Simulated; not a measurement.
# SiO2: properties of a relaxed candidate, part 2 of 3

The task, for SiO2: see whether it has a gap, which orbitals make up the states near it and how charge is shared, tighten the relaxation and compute its phonons.

DFT PBE+D3(BJ), scalar-relativistic, plane waves, PAW. Earlier steps stand in the parts before.

## 5. Tight relaxation for the response runs, on the response runs' mesh and smearing

input.yaml

```yaml
crystal:
  lattice:
    - [2.7249500242, 0.0, 0.0]
    - [0.0, 3.3705773762, 0.0]
    - [0.0, 0.0, 38.16023776]
  atoms:
    - { symbol: Si, position: [0.5, 0.5, 0.2596888383] }
    - { symbol: Si, position: [0.0, 0.0, 0.3168274858] }
    - { symbol: O, position: [0.0, 0.5, 0.2352787461] }
    - { symbol: O, position: [0.0, 0.5, 0.3014135858] }
    - { symbol: O, position: [0.5, 0.0, 0.2751027383] }
    - { symbol: O, position: [0.5, 0.0, 0.341237578] }
  periodic: [true, true, false]
basis:
  ecutwfc: 420
kpoints:
  mp_grid: { grid: [8, 8, 1] }
hamiltonian:
  xc: pbe
  dispersion: d3bj
scf:
  occupations: { method: fixed }
output:
  forces: true
  stress: true
  eigenvalues: true
  write_density: true
  write_potential: true
  elf: true
  volumetric_format: npy
relax:
  adjacent_minimum: "off"
  f_tol: 0.001
  max_steps: 60
  cell: { stress_2d_tol: 0.005 }
```

Run with:

```console
$ dft run input.yaml --threads 1 --pin off --max-ram 2560MiB --backend cpu --events-out ev --progress --plain --runs-dir out
```

The program printed:

```text
Warning: RAYON_NUM_THREADS=1 ignored (pool sized by the plan → 1); use --threads N
Engine: dft, x86_64-unknown-linux-gnu
Pseudopotentials: kind: paw
Pseudopotential: Si, paw, valence charge 4, recommended cutoff 420 eV (normal), Si.paw
Pseudopotential: O, paw, valence charge 6, recommended cutoff 420 eV (normal), O.paw
Functional definition: PBE
  parameter kappa = 0.804
  parameter beta = 0.06672455060314922
  exchange = pbe_x(kappa = kappa, mu = beta*pi^2/3)
  correlation = pbe_c(beta = beta)
Crystal: 6 atoms, lattice volume = 350.489 Å³
Basis set: ecut = 420 eV, 6925 PW (Γ), exchange–correlation on 40×48×512 points (8 copies of the dense FFT grid, shifted against one another)
Bands: 22, of which v1, the nominal top of the filled ones, is band 16 counted from 1 (15 counted from 0)
Symmetry: 8 space group operations
Space group: Pmmn (ITA 59), of the structure as read, at distance tolerance 7.1e-5 Å
k-points: 25 of 64
Non-local potential: Si, projectors of the file, l = 0: 2, l = 1: 2, l = 2: 2
Non-local potential: O, projectors of the file, l = 0: 2, l = 1: 2, l = 2: 1
PAW form: soft (Blöchl's): semilocal exchange-correlation on the pseudo side does not see the compensation charge
PAW one-centre angular grid: Si, 110 points (default); XC on 64 Gauss nodes
PAW one-centre angular grid: O, 110 points (default); XC on 64 Gauss nodes
Initial density: superposition of atomic densities (neutral atoms: chi_scale 0, normalization atom), corrected by the library's trained network
Initial wavefunctions: pseudopotential atomic-orbital guess
Functional: x = pbe(κ = 0.804, μ = 0.2195149727645171), c = pbe(β = 0.06672455060314922)
SCF iter   1: F=—  HF=-3546.868344 eV  |F-HF|=—  |Δ(HF+E_count)|=         —  Δρ=2.11e-3  dr2=2.36e-2  ethr=1.77e-3  ⟨swp⟩=7.7  Hψ=3731  notcnv=0  defer=100
preconditioner: auto → Resta (q_TF=auto, 1.831 Å⁻¹)  ε∞=1.5  [insulator: Δε(μ)=5.795 eV  Ē_g=16.630 eV  n_scr=22 (ndim 8)  ℏωp=11.2 eV  f_vac=0.820  ε∞_Penn≈1.5  vacuum switching on, ρ_ref=2.0e-2 e/Å³]
SCF iter   2: F=—  HF=-3546.867079 eV  |F-HF|=—  |Δ(HF+E_count)|=   1.27e-3  Δρ=1.63e-3  dr2=6.78e-3  ethr=7.39e-5  ⟨swp⟩=4.9  Hψ=1709  notcnv=0  defer=100
SCF iter   3: F=—  HF=-3546.866225 eV  |F-HF|=—  |Δ(HF+E_count)|=   8.54e-4  Δρ=5.04e-4  dr2=6.37e-4  ethr=2.12e-5  ⟨swp⟩=4.2  Hψ=1217  notcnv=0  defer=100
SCF iter   4: F=—  HF=-3546.866768 eV  |F-HF|=—  |Δ(HF+E_count)|=   5.44e-4  Δρ=1.29e-4  dr2=3.46e-5  ethr=1.99e-6  ⟨swp⟩=3.5  Hψ=1106  notcnv=0  defer=100
SCF iter   5: F=—  HF=-3546.866636 eV  |F-HF|=—  |Δ(HF+E_count)|=   1.33e-4  Δρ=2.09e-5  dr2=7.11e-7  ethr=1.08e-7  ⟨swp⟩=3.4  Hψ=1342  notcnv=0  defer=100
iter 6 did not close the SCF: its close was put off until two iterations running show no level that it waits for move by more than its bar (scf_convergence_deferred on its scf_iter line)
SCF iter   6: F=-3546.866636 eV  HF=-3546.866636 eV  |F-HF|=5.00e-8  |Δ(HF+E_count)|=   8.16e-7  Δρ=3.08e-6  dr2=2.03e-8  ethr=3.13e-10  ⟨swp⟩=36.4  Hψ=9398  notcnv=0
iter 7 did not close the SCF: its close was put off until two iterations running show no level that it waits for move by more than its bar (scf_convergence_deferred on its scf_iter line)
SCF iter   7: F=-3546.866636 eV  HF=-3546.866636 eV  |F-HF|=7.33e-9  |Δ(HF+E_count)|=   5.04e-8  Δρ=1.33e-6  dr2=4.00e-9  ethr=6.34e-11  ⟨swp⟩=12.4  Hψ=5208  notcnv=0
SCF iter   8: F=-3546.866636 eV  HF=-3546.866636 eV  |F-HF|=6.17e-10  |Δ(HF+E_count)|=   8.55e-9  Δρ=2.91e-7  dr2=1.76e-10  ethr=1.25e-11  ⟨swp⟩=11.0  Hψ=4865  notcnv=0
SCF 1 converged in 8 iterations: F = -3546.866636 eV  dr2 = 1.76e-10
relax step   1: F+E_penalty+E_count = -3546.86663645 eV  Δ(F+E_penalty+E_count) = +0.000e0 eV  max|allowed force component| = 3.891e-3 eV/Å  Δτ_max = 0.0000 Å  P = +0.001 N/m  Ω = 350.489 Å³  fix = [c, alpha, beta]  reactions: c +0.000 N/m  (8 SCF iters, dr2 threshold 1.00e-7 eV, accepted)
[... from here on, the SCF cycles and remarks between the steps are left out ...]
relax step   2: F+E_penalty+E_count = -3546.86664007 eV  Δ(F+E_penalty+E_count) = -3.613e-6 eV  max|allowed force component| = 2.665e-3 eV/Å  Δτ_max = 0.0001 Å  P = -0.001 N/m  Ω = 350.486 Å³  energy of the carried Pulay correction = +2.479e-6 eV  fix = [c, alpha, beta]  reactions: c +0.000 N/m  (7 SCF iters, accepted)
relax step   3: F+E_penalty+E_count = -3546.86666554 eV  Δ(F+E_penalty+E_count) = -2.547e-5 eV  max|allowed force component| = 2.365e-3 eV/Å  Δτ_max = 0.0004 Å  P = -0.004 N/m  Ω = 350.458 Å³  energy of the carried Pulay correction = +2.535e-5 eV  fix = [c, alpha, beta]  reactions: c +0.000 N/m  (8 SCF iters, accepted)
relax step   4: F+E_penalty+E_count = -3546.86671474 eV  Δ(F+E_penalty+E_count) = -4.921e-5 eV  max|allowed force component| = 3.197e-3 eV/Å  Δτ_max = 0.0006 Å  P = +0.012 N/m  Ω = 350.401 Å³  energy of the carried Pulay correction = +7.293e-5 eV  fix = [c, alpha, beta]  reactions: c +0.000 N/m  (8 SCF iters, accepted)
relax step   5: F+E_penalty+E_count = -3546.86669921 eV  Δ(F+E_penalty+E_count) = +1.553e-5 eV  max|allowed force component| = 4.248e-3 eV/Å  Δτ_max = 0.0002 Å  P = -0.015 N/m  Ω = 350.419 Å³  energy of the carried Pulay correction = +5.789e-5 eV  fix = [c, alpha, beta]  (7 SCF iters, dr2 threshold 7.25e-10 eV, rejected (line search))
relax step   6: F+E_penalty+E_count = -3546.86670598 eV  Δ(F+E_penalty+E_count) = +8.764e-6 eV  max|allowed force component| = 3.119e-5 eV/Å  Δτ_max = 0.0001 Å  P = +0.000 N/m  Ω = 350.412 Å³  energy of the carried Pulay correction = +6.364e-5 eV  fix = [c, alpha, beta]  reactions: c +0.000 N/m  (9 SCF iters, accepted)
relax step   7: F+E_penalty+E_count = -3546.86663841 eV  Δ(F+E_penalty+E_count) = +6.757e-5 eV  max|allowed force component| = 3.592e-5 eV/Å  Δτ_max = 0.0000 Å  P = -0.002 N/m  Ω = 350.412 Å³  fix = [c, alpha, beta]  reactions: c +0.000 N/m  stress off target by 2.61e-2 N/m on what of the cell is left free  SCF on the basis re-selected at this cell (its energy is not comparable with the rows above)  (8 SCF iters)
relax step   8: F+E_penalty+E_count = -3546.86658883 eV  Δ(F+E_penalty+E_count) = +4.958e-5 eV  max|allowed force component| = 4.974e-4 eV/Å  Δτ_max = 0.0006 Å  P = -0.000 N/m  Ω = 350.466 Å³  energy of the carried Pulay correction = -5.407e-5 eV  fix = [c, alpha, beta]  reactions: c +0.000 N/m  (8 SCF iters, accepted)
relax step   9: F+E_penalty+E_count = -3546.86664033 eV  Δ(F+E_penalty+E_count) = -5.150e-5 eV  max|allowed force component| = 4.936e-4 eV/Å  Δτ_max = 0.0000 Å  P = +0.000 N/m  Ω = 350.466 Å³  fix = [c, alpha, beta]  reactions: c +0.000 N/m  stress off target by 3.67e-3 N/m on what of the cell is left free  SCF on the basis re-selected at this cell (its energy is not comparable with the rows above)  (7 SCF iters)
basis re-selected at this cell: Δ(F+E_penalty+E_count) = -5.150e-5 eV, ΔP = +0.001 N/m vs the last step (what re-selecting the basis moved, of the pressure what is left beyond the Pulay correction that the steps carried, after the strain that the cell walked since its last selection, with what the two solves' SCF thresholds leave and, on support functions, any second-order correction that the steps lacked; it is no measure of the basis error at this ecutwfc). This SCF's stress stands 3.67e-3 N/m from its target on what of the cell is left free (relax.cell.stress_2d_tol is 5.00e-3 N/m) and its largest allowed force component is 4.94e-4 eV/Å (relax.f_tol is 1.00e-3 eV/Å): within both
WARN: The output density's exchange-correlation potential varies sharply where the density is thin. Do not read a vacuum level from v_tot or v_xc, or from such a field of the output density. On a cell that repeats whose density bears no net charge and no dipole along the vacuum's axis use v_es (v_loc + v_h of the components); under efield.dipole_correction with no amplitude use v_es + v_field, which holds any external_charges[].barrier, or the levels of the report's work_function block, which leave it out; under a non-zero efield.amplitude the vacuum is tilted and has no level; on a cell that repeats and bears such a dipole with no correction it is tilted too, and efield.dipole_correction with no amplitude gives each side of its ramp a level where efield: is served; in a cell that repeats whose density bears a net charge (total_charge, or a fill off its count) it is curved and has none; of a slab under crystal.periodic whose density bears no net charge use v_es, which has a level on each side, short of where the two are joined; of another it falls or rises all the way out and has none; of a slab beside external_charges read slab_vacuum_level instead, which it has where they leave it neutral. The grid or the basis barely resolves most such structure, and the values can differ between equally converged runs; as a rule a tighter scf.convergence.dr2_threshold does not remove it. Where the density itself ripples (under the LDA too) a higher basis.ecutwfc lessens it. The files hold the spikes' plane waves up to the density's cutoff. Files: v_tot_of_output_density and the like, and their columns of v_z.tsv (output.write_potential); v_xc_of_output_density and the like, and their columns of v_comp_z.tsv (output.write_potential_components). Measured: with its Gaussian average of σ = 0.25 Å subtracted twice, the exchange-correlation potential is over 0.1 eV at 25 of the grid points where the equally averaged density (valence and model cores) is under 1e-3 e/Å³, and 0.249 eV at the most among them, at an averaged density of 6.1e-7 e/Å³. The input density's (outcome.potential() and, of a run that writes arrays, v_tot and v_xc) is over 0.1 eV, so measured, at 24 points of its own thin density, 0.248 eV at the most. See output.write_potential in the manual, Limitations
SCF converged after 7 iterations
Free energy (F): -3546.866640 eV
Harris-Foulkes:  -3546.866640 eV  (|F-HF|=2.18e-11)
Internal energy: -3546.866640 eV  (E = F + TS)
E sigma→0 (E₀):  -3546.866640 eV
Fermi energy:    -9.055681 eV
--- Per-component energies (eV) ---
  E_band       = -516.030952
  E_kinetic    = 806.483842
  E_local      = -80778.586040  (includes V_loc(G=0)·N_el)
  E_nonlocal   = 237.086618
  E_hartree    = 39923.576542
  E_xc         = -410.344817
  E_vxc        = -477.128756  (∫ρ·V_xc dr)
  E_paw        = -1660.406027  (= ΣΔE_a)
  E_vpaw       = -151.049821  (= ΣTr[D̂ρ^β])
  E_aug_tail   = 0.010130  (compensation charges beyond the density's cutoff)
  E_ewald      = 38336.235320
  E_disp       = -0.922208  (pairwise vdW)
  E_smearing   = -0.000000  (= −TS)
  E_closure    = 0.000000  (closes the sum)
  Σ components = -3546.866640   (vs F -3546.866640, Δ=0.00e0)
--- Forces (eV/Å), atoms counted from 1 ---
  atom   1  Si     0.00000000     0.00000000     0.00049362
  atom   2  Si     0.00000000     0.00000000    -0.00049362
  atom   3  O      0.00000000     0.00000000     0.00006882
  atom   4  O      0.00000000     0.00000000    -0.00017213
  atom   5  O      0.00000000     0.00000000     0.00017213
  atom   6  O      0.00000000     0.00000000    -0.00006882
  max |Σ_I F_I| component: 0.00e0 eV/Å
--- 2D stress c σ (N/m, compression-positive) ---
       -0.002866       0.000000       0.000000
        0.000000       0.003670       0.000000
        0.000000       0.000000       0.000000
  P = ½ c Tr σ = 0.0004 N/m
--- Band table (eV; the first three rows and the last of 25) ---
  k-point 0: bands = ["-30.1998", "-27.5815", "-26.3810", "-25.7831", "-16.7615", "-14.7137", "-13.4566", "-13.2910", "-12.9335", "-12.0656", "-11.1655", "-11.0644", "-9.9430", "-9.8329", "-9.4889", "-9.0557", "-3.1381", "-2.9950", "-1.2120 (-1.2120°)", "-0.2633 (-0.2646°)", "-0.0483", "0.2585"]
  k-point 1: bands = ["-30.0685", "-27.5171", "-26.4003", "-26.0022", "-16.9522", "-14.5279", "-14.3500", "-12.8404", "-12.2952", "-12.0433", "-11.1519", "-11.0617", "-10.4182", "-9.7155", "-9.4056", "-9.2083", "-2.7060", "-2.6513", "-1.0856 (-1.0856°)", "-0.1003 (-0.1011°)", "0.1341", "0.4403"]
  k-point 2: bands = ["-29.6834", "-27.3404", "-26.5952", "-26.4685", "-17.1798", "-15.5634", "-13.6970", "-12.5829", "-11.9896", "-11.7895", "-11.0427", "-10.9883", "-10.7814", "-10.0024", "-9.6210", "-9.1303", "-1.7091", "-1.6772", "-0.7050 (-0.7050°)", "0.2646 (0.2645°)", "0.6621", "0.8534"]
  k-point 24: bands = ["-27.2855", "-27.2855", "-25.9994", "-25.9994", "-18.2833", "-18.2833", "-14.8243", "-14.8243", "-13.5084", "-13.5084", "-11.6706", "-11.6706", "-10.0447", "-10.0447", "-9.3687", "-9.3687", "0.1796", "0.1796", "0.8849", "0.8849", "3.2416", "3.2416"]
  ° read free of the cell's end (the report's vacuum.weakly_bound_levels)
--- Relaxed structure (7 steps of the walk, 6 accepted, 2 SCFs on fresh bases) ---
  F+E_penalty+E_count = -3546.86664033 eV   max|allowed force component| = 4.936e-4 eV/Å   (the final SCF, on the basis selected at the relaxed cell)
  cell:  # Å, volume = 350.4659 Å³
    - [2.7250574725325003, 0.0, 0.0]
    - [0.0, 3.370225869081389, 0.0]
    - [0.0, 0.0, 38.16023776]
  atoms:
    - { symbol: Si, position: [0.5, 0.5, 0.2596796827572588] }
    - { symbol: Si, position: [0.0, 0.0, 0.31683664134274125] }
    - { symbol: O, position: [0.0, 0.5, 0.23527302458040342] }
    - { symbol: O, position: [0.0, 0.5, 0.30141561422392943] }
    - { symbol: O, position: [0.5, 0.0, 0.2751007098760706] }
    - { symbol: O, position: [0.5, 0.0, 0.3412432995195966] }
```

It took 2.1 min on 1 thread of Intel Xeon Platinum 8375C at 2.90GHz (Ice Lake), shared host; peak memory 0.61 GiB.

Relaxation path:

```
step  energy from step 1 (eV/cell)  largest force component (eV/Å)  area (Å²)
   1                        0.0000                          0.0039      9.185
   2                        0.0000                          0.0027      9.185
   3                        0.0000                          0.0024      9.184
   4                       -0.0001                          0.0032      9.182
   5                       -0.0001                          0.0042      9.183
   6                       -0.0001                          0.0000      9.183
   7                        0.0000                          0.0000      9.183
   8                        0.0000                          0.0005      9.184
   9                        0.0000                          0.0005      9.184
```

Step 1 is the start. The plane-wave basis is chosen anew at steps 7, 9, where the geometry repeats and the energy can jump. Not accepted: step 5.

```
                                               before          after
                                 a (Å)          2.725          2.725
                                 b (Å)          3.371          3.370
                                 γ (°)           90.0           90.0
                        area (Å²/atom)           1.53           1.53
thickness between outermost nuclei (Å)           4.04           4.04
                 shortest distance (Å)          1.650          1.650
                           layer group  pmmn (No. 46)  pmmn (No. 46)
```

Density in a lattice plane of the grid's cell (edges 2.73 and 38.16 Å, at 0.000 of the third edge), which holds Si and O.

Values in e/Å³, 12 rows by 6 columns:
```
0.00 0.00 0.00 0.00 0.00 0.00
0.00 0.00 0.00 0.00 0.00 0.00
0.00 0.00 0.00 0.00 0.00 0.00
0.00 0.00 0.00 0.00 0.00 0.00
0.00 0.00 0.00 0.00 0.00 0.00
0.00 0.00 0.00 0.00 0.00 0.00
0.00 0.00 0.00 0.00 0.00 0.00
0.26 0.78 2.91 5.57 2.91 0.78
0.04 0.08 0.23 0.37 0.23 0.08
0.00 0.00 0.00 0.00 0.00 0.00
0.00 0.00 0.00 0.00 0.00 0.00
0.00 0.00 0.00 0.00 0.00 0.00
```
Columns run along the first of these edges and rows up along the second, over one cell in 6 and 12 even steps from the bottom left corner. Atoms in the plane (fractional): Si at (0.00, 0.32), O at (0.50, 0.28), O at (0.50, 0.34).

ELF in the same plane.

Ten even steps from '0' (0.00) to '9' (0.81):
```
000000
000000
000000
000000
000000
000000
000000
000000
000000
000000
000000
000000
169996
145554
004740
000000
000000
000000
000000
000000
```
Columns run along the first of these edges and rows up along the second, over one cell in 6 and 20 even steps from the bottom left corner. Atoms in the plane (fractional): Si at (0.00, 0.32), O at (0.50, 0.28), O at (0.50, 0.34).

Both are smooth fields of the valence electrons: close to the nuclei they are not physical.

Maxima of ELF outside the ion cores: 0.88 beside O, off the lines to its neighbours, 0.6 Å from O; 0.87 on the O–Si line, 0.7 Å from O; 0.86 in the shell around O, 0.6 Å from O.

(Part 2 of 3 ends here.)
